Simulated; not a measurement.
**ScClO and its elements: formation energy from the elements from a Python script**

Is ScClO stable against its elements? The task is a formation energy from the elements, for ScClO and its elements.

Program: an electronic-structure code, driven from Python. Level of theory: DFT r2SCAN, plane waves, PAW. These are calculated values, not measurements.

## 1. Starting point

ScClO P4/nmm: The structure is tetragonal, space group P4/nmm (No. 129). The conventional cell has a = 3.571 Å, b = 3.571 Å, c = 7.956 Å, α = 90.00°, β = 90.00°, γ = 90.00°. Sc (site symmetry 4mm) has 4 O at 2.08 Å and 4 Cl at 2.94 Å as nearest neighbours. Around Cl (site symmetry 4mm) lie 4 Sc at 2.94 Å. O (site symmetry -4m2) is surrounded by 4 Sc at 2.08 Å.

Sc P6_3/mmc: Symmetry: P6_3/mmc, No. 194, hexagonal system. Conventional cell: a = 3.309 Å, b = 3.309 Å, c = 5.273 Å, α = 90.00°, β = 90.00°, γ = 120.00°. Sc (site symmetry -6m2) has 12 Sc at 3.26 to 3.31 Å as nearest neighbours.

Cl Cmce: The structure is orthorhombic, space group Cmce (No. 64). Conventional cell: a = 6.290 Å, b = 4.500 Å, c = 8.210 Å, α = 90.00°, β = 90.00°, γ = 90.00°. Cl (site symmetry m) is surrounded by 1 Cl at 2.02 Å.

O in a box: Symmetry: Pmmm, No. 47, orthorhombic system. Conventional cell: a = 9.000 Å, b = 9.500 Å, c = 10.000 Å, α = 90.00°, β = 90.00°, γ = 90.00°. O (site symmetry mm2) has 1 O at 1.23 Å as nearest neighbours.

The script holds or builds the structure itself.

## 2. Script

The input, run_formation.py:

```python
# -*- coding: utf-8 -*-
'''Formation energy of ScClO from the elements, after relaxing cells and atoms.'''

from collections import Counter
import warnings

import dft
import numpy as np

POLARISED = {'O2'}

GASES = {'O2'}


def compute(name, crystal):
    calc = crystal.calculation()
    calc = calc.functional(dft.Functional.R2SCAN).basis(24 * dft.Ha)
    calc = calc.scf(tolerance=1e-07).kpoints(spacing=0.27)
    calc = calc.occupations('gaussian', width=0.02)
    calc = calc.stress()
    if name in POLARISED:
        calc = calc.spin('collinear')
    if name in GASES:
        return calc.kpoints(1, 1, 1).relax(force_tolerance=0.01, max_steps=40).run()
    calc = calc.relax(force_tolerance=0.01, max_steps=40, cell=True)
    return calc.run()


def counts(outcome):
    return Counter(site.symbol for site in outcome.lattice.sites)

def formation_energy(outcome, mu):
    n = counts(outcome)
    return (outcome.report['energy_sigma0_ev'] - sum(k * mu[element] for element, k in n.items())) / sum(n.values())


def volume_per_atom(outcome):
    return abs(np.linalg.det(outcome.lattice.cell_ang)) / len(outcome.lattice.sites)


def main():
    warnings.simplefilter('ignore')

    phases = {}
    scclo = (
        dft.Lattice.from_parameters(3.57137, 3.57137, 7.95613, alpha=90, beta=90, gamma=90)
        .space_group(129, hermann_mauguin='P4/nmm', origin_choice=1)
        .atom('Sc', [0.0, 0.5, 0.134563])
        .atom('Cl', [0.0, 0.5, 0.676641])
        .atom('O', [0.5, 0.5, 0.0])
    )
    phases['ScClO'] = scclo
    sc = (
        dft.Lattice.of([3.309, 0.0, 0.0], [-1.6545, 2.865678, 0.0], [0.0, 0.0, 5.2733])
        .atom('Sc', [1 / 3, 2 / 3, 0.25])
        .atom('Sc', [2 / 3, 1 / 3, 0.75])
    )
    phases['Sc'] = sc
    cl = (
        dft.Lattice.from_parameters(6.29, 4.5, 8.21, alpha=90, beta=90, gamma=90)
        .space_group(64, hermann_mauguin='Cmce')
        .atom('Cl', [0.5, 0.63, 0.1])
        .primitive()
    )
    phases['Cl'] = cl
    o2 = (
        dft.Lattice.of([9.0, 0.0, 0.0], [0.0, 9.5, 0.0], [0.0, 0.0, 10.0])
        .atom('O', [0.5, 0.5, 0.4385])
        .atom('O', [0.5, 0.5, 0.5615])
        .moments(O=1.0)
    )
    phases['O2'] = o2

    done = {}
    for name, crystal in phases.items():
        done[name] = compute(name, crystal)
        print(f'{name}: {done[name].report["energy_sigma0_ev"]:.4f} eV, {len(done[name].lattice.sites)} atoms')

    # energy of one atom in its reference phase
    references = {'Sc': 'Sc', 'Cl': 'Cl', 'O': 'O2'}
    mu = {element: done[name].report['energy_sigma0_ev'] / len(done[name].lattice.sites) for element, name in references.items()}

    target = done['ScClO']
    heat = formation_energy(target, mu)
    for element, value in mu.items():
        print(f'mu({element}) = {value:.4f} eV from {references[element]}, {volume_per_atom(done[references[element]]):.2f} A^3/atom')
    print(f'formation energy of ScClO: {heat:.4f} eV/atom = {96.4853 * heat:.1f} kJ/mol of atoms')
    # no correction for the overbinding of the gas molecule is applied


if __name__ == '__main__':
    main()
```

## 3. The run

Command:

```sh
$ python run_formation.py
```

Output:

```text
ScClO: -7599.3444 eV, 6 atoms
Sc: -4281.1475 eV, 2 atoms
Cl: -4334.5032 eV, 4 atoms
--- The result so far, ahead of a search for a lower minimum behind the relaxation; the run's own can be another ---
--- Relaxed structure (4 steps of the walk, 4 accepted, 0 SCFs on fresh bases) ---
  F+E_penalty+E_count = -1131.97438811 eV   max|allowed force component| = 4.350e-4 eV/Å
  atoms:
    - { symbol: O, position: [0.5, 0.5, 0.4397381158234507] }
    - { symbol: O, position: [0.5, 0.5, 0.5602618841765493] }
O2: -1131.9744 eV, 2 atoms
mu(Sc) = -2140.5737 eV from Sc, 24.96 A^3/atom
mu(Cl) = -1083.6258 eV from Cl, 27.92 A^3/atom
mu(O) = -565.9872 eV from O2, 427.50 A^3/atom
formation energy of ScClO: -3.1618 eV/atom = -305.1 kJ/mol of atoms
```

Run time: 14 min. Hardware: 1 thread of Intel Xeon Platinum 8488C (Sapphire Rapids), shared host; peak memory 2.6 GiB.

## 4. What each run gave

The 4 runs, in the order started:

```
run           system  space group at the end  k spacing     k mesh  spin polarised  energy (eV/atom)  from the elements (meV/atom)  pressure (GPa)  moment (μB/cell)  SCF cycles in all  CPU time (s)
  1  ScClO (6 atoms)                  P4/nmm       0.27    not set         not set        -1266.5574                       -3161.8           -0.02              0.00                 29            34
  2     Sc (2 atoms)                P6_3/mmc       0.27    not set         not set        -2140.5737                           0.0            0.00              0.00                 17            10
  3     Cl (4 atoms)                    Cmce       0.27    not set         not set        -1083.6258                           0.0            0.00              0.00                 44            57
  4      O (2 atoms)                    Pmmm    not set  [1, 1, 1]             yes         -565.9872                           0.0            0.00              2.00                 39           730
```

Energies are extrapolated to zero smearing width, as in the script. Totals carry meaning only in balanced differences at one level of theory.

## 5. The relaxation of run 3, step by step

The steps of the relaxation:

| step | energy from step 1 (eV/cell) | largest force component (eV/Å) | pressure (GPa) | volume (Å³) |
| --- | --- | --- | --- | --- |
| 1 | 0.0000 | 0.1714 | -0.67 | 116.19 |
| 2 | -0.0182 | 0.0258 | -0.04 | 113.03 |
| 3 | -0.0203 | 0.0240 | 0.08 | 111.81 |
| 4 | -0.0238 | 0.0154 | 0.04 | 111.52 |
| 5 | -0.0251 | 0.1068 | -0.21 | 111.72 |
| 6 | -0.0264 | 0.0067 | 0.02 | 111.45 |
| 7 | -0.0265 | 0.0094 | -0.03 | 111.75 |
| 8 | -0.0266 | 0.0006 | 0.00 | 111.68 |
| 9 | -0.0265 | 0.0006 | 0.00 | 111.68 |

Step 1 is the start. Step 9 repeats the geometry before it on a plane-wave basis chosen anew for that cell, so its energy need not be comparable with the rows above.

Lengths and angles in the start's conventional setting:

|  | before | after | change |
| --- | --- | --- | --- |
| a (Å) | 6.290 | 6.531 | +3.8 % |
| b (Å) | 4.500 | 4.139 | -8.0 % |
| c (Å) | 8.210 | 8.265 | +0.7 % |
| volume (Å³/atom) | 29.05 | 27.92 | -3.9 % |
| shortest distance (Å) | 2.016 | 2.011 | -0.3 % |
| space group (0.01 Å) | Cmce | Cmce | same |

Forces and stress were held to the start's 8 operations: a distortion of lower symmetry was not tested.

## 6. Path of the relaxation of run 4

The steps of the relaxation:

| step | E - E(step 1) (eV/cell) | largest force component (eV/Å) |
| --- | --- | --- |
| 1 | 0.0000 | 1.7497 |
| 2 | -0.0206 | 0.5006 |
| 3 | -0.0223 | 0.0313 |
| 4 | -0.0223 | 0.0004 |
| 4 | -0.0223 | 0.0004 |

Step 1 is the start.

## 7. Results

| quantity | value |
| --- | --- |
| formation energy | -3.1618 eV/atom |
| runs compared | 4 |
| energy of ScClO (run 1) from the elements | -3162 meV/atom |

**Reading.** The formation energy is negative: it is stable against its elements at zero temperature, which says nothing yet of competing compounds. The formation energy is -3.162 eV an atom (-305.1 kJ per mole of atoms), so ScClO lies below the reference phases. In run 3, the volume shrank by 3.9 % over 7 moves, and the space group stayed Cmce. Run 4: The relaxation took 3 moves; the largest shift is 0.012 Å. Reading the output:
- For the metals among these cells the mesh is coarse, so their volumes and pressures are rough.
- The program warned that this SCF threshold is loose for forces or stresses.
- r2SCAN tends to overestimate the moments of itinerant magnets.
- The compound is the structure given, not necessarily its lowest; energies are at zero temperature, with no correction for gases. Magnetic phases start from parallel moments and may not end in their lowest magnetic state. A semilocal functional's error on such energies is often 0.05 to 0.1 eV an atom, and 0.1 to 0.3 eV against gases such as O2 or F2. Whether this is the phase that is stable at ambient conditions was not tested.
